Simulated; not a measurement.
**CsEu under changes of volume**

One of the cells (69.118 Å³/atom); the others are scaled copies at fixed shape and fractional positions:

```
CELL_PARAMETERS angstrom
4.46442 0.00000 0.00000
-2.23221 3.86630 0.00000
0.00000 0.00000 8.00863
ATOMIC_POSITIONS crystal
Eu 0.66667 0.33333 0.00000
Cs 0.00000 0.00000 0.50000
```

The cell comes from a database or a generator and needn't be the stable form of this composition.

| Property | Result |
| --- | --- |
| Program | unnamed code |
| Functional | PBE |
| Potentials or basis | built-in PAW |
| Cutoff | 420 eV (not typed: the program's choice for these potentials) |
| k mesh | 7 × 7 × 4 |
| Occupations | fermi-dirac, width 0.05 eV |
| Spin | collinear spin, ferromagnetic start |
| Starting moments | [7.0, 0.0] μB |

```tsv
volume (Å³/atom)	energy over the lowest point (meV/atom)	pressure (GPa)	moment (μB per cell)
64.971	0.00	0.0	7.83
66.353	0.35	-0.1	7.80
67.735	?	?	?
69.118	3.15	-0.2	7.72
70.500	5.36	-0.3	7.67
71.882	7.97	-0.3	7.62
73.265	10.99	-0.4	7.57
```

Q: What does the run at 67.735 Å³/atom give?

A: Energy over the lowest point 1.45 meV/atom; pressure -0.1 GPa; moment 7.76 μB per cell.

Worked out: A Birch-Murnaghan fit of order 3 (a polynomial in V^(-2/3)) to the other rows has its minimum at 65.04 Å³/atom with B0 = V·E''(V) = 4.6 GPa and B' = 6.7 at fixed shape and positions, which overstates the stiffness. It gives 1.45 meV/atom at 67.735 Å³/atom, against the run's 1.45, and -dE/dV = -0.2 GPa, against -0.1. A parabola through the other rows of the moment, of slope -0.0289 μB per Å³/atom there, gives 7.76 μB, against the run's 7.76.

Energies are extrapolated to zero smearing.

Caveats: without U or exact exchange the f levels are misplaced, which can close gaps and shift moments and volumes.

Timing: 7 timed runs behind this (PBE single point; inputs of 2 atoms) needed 9.6 to 14 s of wall time each (median 12 s), on 2 threads of Arm Neoverse V2. Launch command: `dft run input.yaml --threads 2 --pin off --max-ram 5120MiB --backend cpu --events-out ev --progress --plain --runs-dir out`. The hosts were shared, and the program was a development build.
